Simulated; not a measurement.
# Ta3N5: vibrations at Γ and dielectric response

Aim: the dielectric constants and Born charges of the published phase of Ta3N5 (Cmcm), and its zone-centre vibrations.

The runs shown are made with an electronic-structure code. Linear response, PAW datasets, plane waves. Spin-unpolarised throughout; all numbers are computed.

**What is known from experiment.**

Orthorhombic Ta₃N₅ (Cmcm, anosovite type) is built from distorted TaN₆ octahedra that share edges and corners, with filled N 2p states below the gap and empty Ta 5d states above it. Grazing-incidence XRD on polycrystalline films, sputtered on silicon as bixbyite Ta₂N₃ and converted in ammonia, gives a = 3.88, b = 10.17 and c = 10.25 Å, each ± 0.01 Å [1]. This cell is slightly smaller than that of ideal Ta₃N₅, a contraction that earlier work ascribed to defects [1]; the films also contain lattice oxygen [1].

Room-temperature Raman spectra of such films show a prominent A_g mode at 270 cm⁻¹, which weakens and redshifts after the hottest anneal, and a high-frequency mode at 910 cm⁻¹ [1]. In XPS of air-exposed films, the nitride components lie at 24.8 eV (Ta 4f₇/₂) and 396.5 eV (N 1s) [1].

The absorption edge depends on how the spectrum is read. Photothermal deflection on a film on fused silica shows two linear Tauc regimes, interpreted as phonon absorption and emission about an indirect gap of 2.18 eV [1]. For atomic-layer-deposited films on quartz, transitions at about 2.10 and 2.50 eV are both taken as direct, following an earlier study [2]. Nitrided 100 nm films on quartz have edges near 2.1 and 2.6 eV, both undoped and with 3% La [3]. In powders, the absorption peak assigned to the N 2p → Ta 5d transition is at 545 nm [4]; being a maximum, it lies above the onset. Zero-point motion probably places these measured gaps below the static-lattice one.

Mott–Schottky analysis of powder deposited on FTO puts the flat-band potential near −0.32 V vs NHE at pH 8.5, with the conduction-band edge estimated to be about 0.2 V more negative [5].

Sources

[1] "Indirect bandgap, optoelectronic properties, and photoelectrochemical characteristics of high-purity Ta3N5 photoelectrodes" (2021, doi:10.1039/d1ta05282a)
[2] "Tantalum nitride films integrated with transparent conductive oxide substrates via atomic layer deposition for photoelectrochemical water splitting" (2016, doi:10.1039/c6sc02116f)
[3] "Decoupling light absorption and carrier transport via heterogeneous doping in Ta3N5 thin film photoanode" (2022, doi:10.1038/s41467-022-35538-1)
[4] "Origin of the overall water splitting activity of Ta3N5 revealed by ultrafast transient absorption spectroscopy" (2019, doi:10.1039/c9sc00217k)
[5] "Achievement of visible-light-driven Z-scheme overall water splitting using barium-modified Ta3N5 as a H2-evolving photocatalyst" (2016, doi:10.1039/c6sc02750d)

The runs below aren't set against these values.

### Step 1. Starting point

The cell was relaxed beforehand with PBEsol.

The symmetry is Cmcm (No. 63, orthorhombic); conventional cell a = 3.878 Å, b = 10.215 Å, c = 10.239 Å, 12.67 Å³ an atom. Near Ta stand 6 N at 2.04–2.13 Å; near Ta stand 6 N at 1.95–2.25 Å; near N stand 4 Ta at 2.05–2.21 Å; near N stand 3 Ta at 1.95–2.04 Å; near N stand 4 Ta at 2.03–2.25 Å.

Coordinates:

```cif
data_structure
_symmetry_space_group_name_H-M 'Cmcm'
_symmetry_Int_Tables_number 63
_cell_length_a 3.8776
_cell_length_b 10.2148
_cell_length_c 10.2391
_cell_angle_alpha 90.000
_cell_angle_beta 90.000
_cell_angle_gamma 90.000
_cell_volume 405.56
loop_
_atom_site_label
_atom_site_type_symbol
_atom_site_symmetry_multiplicity
_atom_site_Wyckoff_symbol
_atom_site_fract_x
_atom_site_fract_y
_atom_site_fract_z
_atom_site_occupancy
Ta1 Ta 4 c 0.00000 0.19879 0.75000 1
Ta2 Ta 8 f 0.00000 0.13369 0.05934 1
N1 N 4 c 0.50000 0.26416 0.75000 1
N2 N 8 f 0.00000 0.04702 0.61989 1
N3 N 8 f 0.00000 0.30868 0.57333 1
```

### Step 2. Zone-centre modes, PBEsol

File input.yaml:

```yaml
crystal:
  lattice:
    - [1.9388213683, -5.1073897945, 0.0]
    - [1.9388213683, 5.1073897945, 0.0]
    - [0.0, 0.0, 10.2390808687]
  atoms:
    - { symbol: Ta, position: [0.8012148514, 0.1987851486, 0.25] }
    - { symbol: Ta, position: [0.1987851486, 0.8012148514, 0.75] }
    - { symbol: Ta, position: [0.8663144832, 0.1336855168, 0.5593354988] }
    - { symbol: Ta, position: [0.1336855168, 0.8663144832, 0.0593354988] }
    - { symbol: Ta, position: [0.1336855168, 0.8663144832, 0.4406645012] }
    - { symbol: Ta, position: [0.8663144832, 0.1336855168, 0.9406645012] }
    - { symbol: "N", position: [0.2358444341, 0.7641555659, 0.25] }
    - { symbol: "N", position: [0.7641555659, 0.2358444341, 0.75] }
    - { symbol: "N", position: [0.9529828104, 0.0470171896, 0.1198882545] }
    - { symbol: "N", position: [0.0470171896, 0.9529828104, 0.6198882545] }
    - { symbol: "N", position: [0.0470171896, 0.9529828104, 0.8801117455] }
    - { symbol: "N", position: [0.9529828104, 0.0470171896, 0.3801117455] }
    - { symbol: "N", position: [0.6913151199, 0.3086848801, 0.0733290806] }
    - { symbol: "N", position: [0.3086848801, 0.6913151199, 0.5733290806] }
    - { symbol: "N", position: [0.3086848801, 0.6913151199, 0.9266709194] }
    - { symbol: "N", position: [0.6913151199, 0.3086848801, 0.4266709194] }
kpoints:
  mp_grid: { grid: [6, 6, 2] }
hamiltonian:
  xc: pbesol
scf:
  occupations: { method: fixed }
phonons:
  method: dfpt
  dielectric: true
  qpoints: [[0, 0, 0]]
  rigid_motions: translations
```

Launch:

```console
$ dft run input.yaml --threads 8 --pin off --max-ram 20275MiB --backend cpu --events-out ev --progress --plain --runs-dir out
```

Standard output:

```text
Warning: RAYON_NUM_THREADS=8 ignored (pool sized by the plan → 8); use --threads N
Engine: dft, x86_64-unknown-linux-gnu
Pseudopotentials: kind: paw
Pseudopotential: Ta, paw, valence charge 13, recommended cutoff 420 eV (normal), Ta.paw
Pseudopotential: N, paw, valence charge 5, recommended cutoff 420 eV (normal), N.paw
Functional definition: PBEsol
  exchange = pbesol_x
  correlation = pbesol_c
Crystal: 16 atoms, lattice volume = 202.781 Å³
Basis set: ecut = 420 eV, 3965 PW (Γ), exchange–correlation on 80×80×144 points (8 copies of the dense FFT grid, shifted against one another)
Bands: 80, of which v1, the nominal top of the filled ones, is band 64 counted from 1 (63 counted from 0)
Symmetry: 8 space group operations
k-points: 40 of 72 (irreducible under 1 space group operation, time reversal used)
Non-local potential: Ta, projectors of the file, l = 0: 3, l = 1: 2, l = 2: 2, l = 3: 1
Non-local potential: N, projectors of the file, l = 0: 2, l = 1: 2, l = 2: 1
PAW form: soft (Blöchl's): semilocal exchange-correlation on the pseudo side does not see the compensation charge
PAW frozen core: Ta, regenerated for the run's functional, and the local potential with it (the file was generated under x = pbe(κ = 0.804, μ = 0.2195149727645171), c = pbe(β = 0.06672455060314922))
PAW frozen core: N, regenerated for the run's functional, and the local potential with it (the file was generated under x = pbe(κ = 0.804, μ = 0.2195149727645171), c = pbe(β = 0.06672455060314922))
PAW one-centre angular grid: Ta, 590 points (default); XC on 64 Gauss nodes
PAW one-centre angular grid: N, 110 points (default); XC on 64 Gauss nodes
Initial density: superposition of atomic densities (neutral atoms: chi_scale 0, normalization atom), corrected by the library's trained network
Initial wavefunctions: pseudopotential atomic-orbital guess
Functional: x = pbesol(κ = 0.804, μ = 0.12345679012345678), c = pbesol(β = 0.046)
SCF iter   1: F=—  HF=-62642.142157 eV  |F-HF|=—  |Δ(HF+E_count)|=         —  Δρ=1.24e-2  dr2=2.59e-1  ethr=1.77e-3  ⟨swp⟩=5.0  Hψ=11138  notcnv=0  defer=554
preconditioner: auto → Resta (q_TF=auto, 2.527 Å⁻¹)  ε∞=7.3  [insulator: Δε(μ)=1.076 eV  Ē_g=9.266 eV  n_scr=48 (ndim 8)  ℏωp=23.3 eV  f_vac=0.061  ε∞_Penn≈7.3]
SCF iter   2: F=—  HF=-62642.083569 eV  |F-HF|=—  |Δ(HF+E_count)|=   5.86e-2  Δρ=3.65e-3  dr2=1.87e-2  ethr=2.02e-4  ⟨swp⟩=2.0  Hψ=5111  notcnv=0  defer=560
SCF iter   3: F=—  HF=-62642.081588 eV  |F-HF|=—  |Δ(HF+E_count)|=   1.98e-3  Δρ=2.01e-3  dr2=5.64e-3  ethr=1.46e-5  ⟨swp⟩=2.0  Hψ=4071  notcnv=0  defer=560
[... 7 lines left out ...]
SCF iter  11: F=—  HF=-62642.081244 eV  |F-HF|=—  |Δ(HF+E_count)|=   8.79e-9  Δρ=7.98e-7  dr2=1.37e-9  ethr=6.81e-12  ⟨swp⟩=2.0  Hψ=4407  notcnv=0  defer=393
SCF iter  12: F=—  HF=-62642.081244 eV  |F-HF|=—  |Δ(HF+E_count)|=  1.46e-10  Δρ=2.19e-7  dr2=1.13e-10  ethr=1.07e-12  ⟨swp⟩=2.0  Hψ=4407  notcnv=0  defer=393
SCF iter  13: F=-62642.081244 eV  HF=-62642.081244 eV  |F-HF|=0.00e0  |Δ(HF+E_count)|=  4.37e-11  Δρ=6.13e-8  dr2=1.01e-11  ethr=1.00e-12  ⟨swp⟩=15.6  Hψ=19339  notcnv=0
SCF 1 converged in 13 iterations: F = -62642.081244 eV  dr2 = 1.01e-11
NSCF: frozen V_eff on 2 k-points
DFPT response loops at Γ: preconditioner auto → Resta (q_TF=auto, 2.527 Å⁻¹)  ε∞=7.1 (no band partly filled); β = 1.00, the filter's whole step (`scf.mixing.beta` (0.50) is not read by the response loops at its default; to damp them type it under 1.00, their step now; it binds the ground state too); Broyden in place of MSR1
── the response to a field inside a basis, on 14×14×6 k-points: an SCF that follows is theirs, and a resumed run solves both again ──
Bands: 65, of which v1, the nominal top of the filled ones, is band 64 counted from 1 (63 counted from 0)
k-points: 168 of 1176
[... 2 lines left out ...]
Eigensolver: Dense (168 Hₖ)
[... 5 lines left out ...]
SCF 1 converged in 4 iterations: F = -62641.855235 eV  dr2 = 7.53e-8
DFPT response loops at Γ: mixed as the last ones told, above
[... 195 lines left out ...]
        606.44      1             0.0000
        678.31      1            10.9880
        679.62      1             3.0065
        694.34      1             0.0000
        731.46      1             0.0000
        771.21      1            24.8409
        813.66      1           458.4920
        840.52      1           102.3929
        850.59      1             0.0000
        884.24      1             0.0000
  optical modes at Γ + LO–TO along q̂ = [0.0000, 1.0000, 0.0000]:
      ω (cm⁻¹)  modes    IR ((D/Å)²/amu)
         84.09      1             0.0000
         86.39      1             0.0000
         89.40      1             6.4656
         97.26      1             0.0000
        105.59      1             0.0000
        117.64      1             0.0904
        118.87      1             0.0000
        123.69      1             0.0000
        138.08      1             0.0000
        157.17      1             0.1195
        168.06      1             0.0000
        170.57      1             0.0000
        182.11      1             0.0590
        197.36      1            15.4703
        229.57      1             0.0000
        237.15      1             0.0000
        266.27      1             0.0000
        267.34      1             0.0000
        275.00      1           141.4237
        288.52      1            31.7695
        332.54      1           115.7527
        377.48      1             2.2941
        398.67      1             0.0000
        465.43      1            18.9435
        466.24      1           432.5565
        468.78      1             0.0000
        496.41      1             0.0000
        514.00      1             0.0000
        516.93      1             0.0000
        541.92      1            21.4599
        543.50      1             0.0000
        548.81      1             0.0000
        578.43      1             7.0928
        587.68      1             0.0000
        598.39      1             0.0000
        606.44      1             0.0000
        614.44      1           123.4278
        683.91      1            11.5633
        684.50      1             6.7834
        694.34      1             0.0000
        731.46      1             0.0000
        771.21      1            24.8409
        850.59      1             0.0000
        884.24      1             0.0000
        934.04      1           249.3964
  optical modes at Γ + LO–TO along q̂ = [0.0000, 0.0000, 1.0000]:
      ω (cm⁻¹)  modes    IR ((D/Å)²/amu)
         84.09      1             0.0000
         86.39      1             0.0000
         96.45      1             0.2601
         97.26      1             0.0000
        105.59      1             0.0000
        117.64      1             0.0904
        118.87      1             0.0000
        123.69      1             0.0000
        138.08      1             0.0000
        155.59      1             2.1719
        168.06      1             0.0000
        170.57      1             0.0000
        181.45      1             1.0520
        203.09      1             0.3225
        229.57      1             0.0000
        237.15      1             0.0000
        266.27      1             0.0000
        267.34      1             0.0000
        288.52      1            31.7695
        306.38      1             1.1765
        323.43      1           202.3773
        392.35      1            42.2378
        398.67      1             0.0000
        466.24      1           432.5565
        468.78      1             0.0000
        496.41      1             0.0000
        503.93      1            39.1695
        508.95      1            52.5652
        514.00      1             0.0000
        516.93      1             0.0000
        543.50      1             0.0000
        548.81      1             0.0000
        570.38      1             9.0639
        587.68      1             0.0000
        598.39      1             0.0000
        606.44      1             0.0000
        642.02      1           162.6272
        679.62      1             3.0065
        684.50      1             6.7834
        694.34      1             0.0000
        731.46      1             0.0000
        808.40      1           119.8862
        840.52      1           102.3929
        850.59      1             0.0000
        884.24      1             0.0000
--- Phonons (arbitrary-q DFPT): 1 explicit q-point ---
  q = [0, 0, 0] (of the zone-centre solve; hermiticity 9.42e-7, symmetrization 4.65e-7): -0.00 -0.00 0.00 84.09 86.39 89.40 97.26 105.59 117.64 118.87 123.69 138.08 155.59 168.06 170.57 181.45 197.36 229.57 237.15 266.27 267.34 275.00 288.52 323.43 332.54 392.35 398.67 466.24 468.78 496.41 508.95 514.00 516.93 541.92 543.50 548.81 578.43 587.68 598.39 606.44 679.62 684.50 694.34 731.46 771.21 840.52 850.59 884.24
  sum rule: each row above includes the acoustic sum rule's correction from the zone centre's row sums; it moved no ω² by more than (1.26 cm⁻¹)²
```

It took 5.1 min on 8 threads of AMD EPYC 7R43 (Zen 3), shared host; peak memory 4.8 GiB.

ε∞ along the axes: 11.18, 10.90, 10.49. Mean Born charges: Ta +6.92 to +7.54, N -4.43 to -4.06 e.


Optical modes without the LO–TO term:

| frequency (cm⁻¹) | modes | IR strength ((D/Å)²/amu) | IR active |
| --- | --- | --- | --- |
| 84 | 1 | 0.00 | no |
| 86 | 1 | 0.00 | no |
| 89 | 1 | 6.47 | yes |
| 97 | 1 | 0.00 | no |
| 106 | 1 | 0.00 | no |
| 118 | 1 | 0.09 | yes |
| 119 | 1 | 0.00 | no |
| 124 | 1 | 0.00 | no |
| 138 | 1 | 0.00 | no |
| 156 | 1 | 2.17 | yes |
| 168 | 1 | 0.00 | no |
| 171 | 1 | 0.00 | no |
| 181 | 1 | 1.05 | yes |
| 197 | 1 | 15.47 | yes |
| 230 | 1 | 0.00 | no |
| 237 | 1 | 0.00 | no |
| 266 | 1 | 0.00 | no |
| 267 | 1 | 0.00 | no |
| 275 | 1 | 141.42 | yes |
| 289 | 1 | 31.77 | yes |
| 323 | 1 | 202.38 | yes |
| 333 | 1 | 115.75 | yes |
| 392 | 1 | 42.24 | yes |
| 399 | 1 | 0.00 | no |
| 466 | 1 | 432.56 | yes |
| 469 | 1 | 0.00 | no |
| 496 | 1 | 0.00 | no |
| 509 | 1 | 52.57 | yes |
| 514 | 1 | 0.00 | no |
| 517 | 1 | 0.00 | no |
| 542 | 1 | 21.46 | yes |
| 544 | 1 | 0.00 | no |
| 549 | 1 | 0.00 | no |
| 578 | 1 | 7.09 | yes |
| 588 | 1 | 0.00 | no |
| 598 | 1 | 0.00 | no |
| 606 | 1 | 0.00 | no |
| 680 | 1 | 3.01 | yes |
| 684 | 1 | 6.78 | yes |
| 694 | 1 | 0.00 | no |
| 731 | 1 | 0.00 | no |
| 771 | 1 | 24.84 | yes |
| 841 | 1 | 102.39 | yes |
| 851 | 1 | 0.00 | no |
| 884 | 1 | 0.00 | no |

| IR line (cm⁻¹) | relative intensity |
| --- | --- |
| 89 | 1 |
| 156 | 1 |
| 197 | 4 |
| 275 | 33 |
| 289 | 7 |
| 323 | 47 |
| 333 | 27 |
| 392 | 10 |
| 466 | 100 |
| 509 | 12 |
| 542 | 5 |
| 578 | 2 |
| 680 | 1 |
| 684 | 2 |
| 771 | 6 |
| 841 | 24 |

[end of part 1 of 3]
